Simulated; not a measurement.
# AlGeN (triplet): geometry optimisation

Where does this start of AlGeN (triplet) end when it is relaxed?

The runs use an electronic-structure code, Gaussian basis; UKS PBE0/def2-TZVP.

**1. The system as given**

3 atoms, charge 0, spin multiplicity 3.

Atoms are counted from 1 here; the program's logs count them from 0.

Bond lengths: Al1–Ge2 2.488 Å, Ge2–N3 1.633 Å. Angles: Al1–Ge2–N3 152.8°.

The start was built by rule and, where that kept it together, relaxed with GFN2-xTB. Sticks and bond lists go by distance. No spin-orbit coupling is included. 

**2. The run**

in.yaml

```yaml
crystal:
  periodic: [false, false, false]
  atoms:
    - {symbol: Al, position_ang: [-2.055758, -0.303442, -0.003040]}
    - {symbol: Ge, position_ang: [0.386716, 0.168262, 0.001481]}
    - {symbol: N, position_ang: [1.954525, -0.288094, -0.001826]}
basis:
  gaussian: {orbitals: def2-TZVP}
magnetization: {spin_polarized: true, initial_magnetization: 2}
hamiltonian: {xc: pbe0}
relax: {f_tol: 0.004, max_steps: 80}
```

On the command line:

```
$ dft run in.yaml --threads 1 --pin off --events-out ev --progress --plain --max-ram 2176MiB
```

Log (excerpt; [...] marks lines left out):

```text
Functional definition: PBE0
  name "PBE0"
  cite "Adamo & Barone, J. Chem. Phys. 110, 6158 (1999) doi:10.1063/1.478522"
  cite "Perdew, Burke & Ernzerhof, Phys. Rev. Lett. 77, 3865 (1996) doi:10.1103/PhysRevLett.77.3865"
  parent pbe
[...]
835 factors; their error is unknown
[...]
mean field -64588.96041295 eV, -2373.6005152061 hartree, gradient 1.7e-8 eV, S^2 2.120308; 7 other end points of the search recorded, 0 dependent functions left out
[...]
reference -64588.96043592 eV, -2373.6005160502 hartree; 27, 25 occupied and 89, 91 virtual orbitals, 835 factors
relax step   1: F+E_penalty+E_count = -64588.96041295 eV  Δ(F+E_penalty+E_count) = +0.000e0 eV  max|allowed force component| = 2.044e0 eV/Å  Δτ_max = 0.0000 Å  (368 SCF iters, accepted)
[...]
relax step   4: F+E_penalty+E_count = -64589.25968663 eV  Δ(F+E_penalty+E_count) = -5.700e-2 eV  max|allowed force component| = 1.132e-1 eV/Å  Δτ_max = 0.0586 Å  (73 SCF iters, accepted)
[...]
relax step   7: F+E_penalty+E_count = -64589.26590225 eV  Δ(F+E_penalty+E_count) = -3.712e-3 eV  max|allowed force component| = 1.551e-1 eV/Å  Δτ_max = 0.0981 Å  (73 SCF iters, accepted)
[...]
relax step  10: F+E_penalty+E_count = -64589.26788824 eV  Δ(F+E_penalty+E_count) = -8.612e-5 eV  max|allowed force component| = 7.877e-3 eV/Å  Δτ_max = 0.0146 Å  (71 SCF iters, accepted)
[...]
relax step  12: F+E_penalty+E_count = -64589.26794577 eV  Δ(F+E_penalty+E_count) = -9.080e-6 eV  max|allowed force component| = 1.575e-3 eV/Å  Δτ_max = 0.0077 Å  (76 SCF iters, accepted)
[...]
relax step  13: F+E_penalty+E_count = -64589.26794782 eV  Δ(F+E_penalty+E_count) = -2.055e-6 eV  max|allowed force component| = 1.996e-3 eV/Å  Δτ_max = 0.0063 Å  (70 SCF iters, accepted)
835 factors; their error is unknown
[...]
mean field -64589.26794782 eV, -2373.6118169042 hartree, gradient 8.4e-6 eV, S^2 2.129069; 6 other end points of the search recorded, 0 dependent functions left out
[...]
reference -64589.26797014 eV, -2373.6118177245 hartree; 27, 25 occupied and 89, 91 virtual orbitals, 835 factors
Total energy: -64589.26797014 eV, -2373.6118177245 hartree
Atom 0 at    -2.047700    -0.436439    -0.004126 Å, force     0.001996     0.000633     0.000006 eV/Å
Atom 1 at     0.418904     0.494043     0.004154 Å, force    -0.000854    -0.001179    -0.000010 eV/Å
Atom 2 at     1.914279    -0.480878    -0.003414 Å, force    -0.001143     0.000546     0.000004 eV/Å
Dipole moment:    -0.871064     0.116701     0.000718 e Å
```

It took 2.7 min on 1 thread of Intel Xeon 6975P-C, shared host; peak memory 0.42 GiB.

The steps of the relaxation: (the energy doesn't fall at every step)

```csv
step,energy from step 1 (eV),largest force component (eV/Å)
1,0.0000,2.0444
2,-0.0537,3.6447
3,-0.2423,1.7154
4,-0.2993,0.1132
5,-0.3018,0.0918
6,-0.2987,0.5003
7,-0.3055,0.1551
8,-0.3071,0.0690
9,-0.3074,0.0062
10,-0.3075,0.0079
11,-0.3075,0.0014
12,-0.3075,0.0016
13,-0.3075,0.0020
```

The force was under the threshold of 0.004 eV/Å already at step 11, but the program went on to step 13.

Bond lengths before and after, largest changes first:

```csv
bond,before (Å),after (Å),change (Å)
Ge2–N3,1.633,1.785,+0.152
Al1–Ge2,2.488,2.636,+0.149
```

Mulliken charges at the end point, from the report:

| atom | value (e) |
| --- | --- |
| Al1 | 0.26 |
| Ge2 | 0.07 |
| N3 | -0.34 |

At the end: Bond lengths: Al1–Ge2 2.636 Å, Ge2–N3 1.785 Å. Angles: Al1–Ge2–N3 126.2°.

**3. What came out**

| quantity | value |
| --- | --- |
| steps | 13 |
| energy gained | 0.308 eV |
| shift from the start (rms) | 0.234 Å |
| total energy | -64589.2680 eV |
| dipole moment | 4.22 D |
| ⟨S²⟩ | 2.129 |

**Reading.** The bonds of the start are those of the end. Ge2–N3 went from 1.633 to 1.785 Å. The determinant is spin-contaminated (excess 0.13). No vibrations were run, so this is a stationary point, not a proven minimum, and this spin need not be the ground state's.
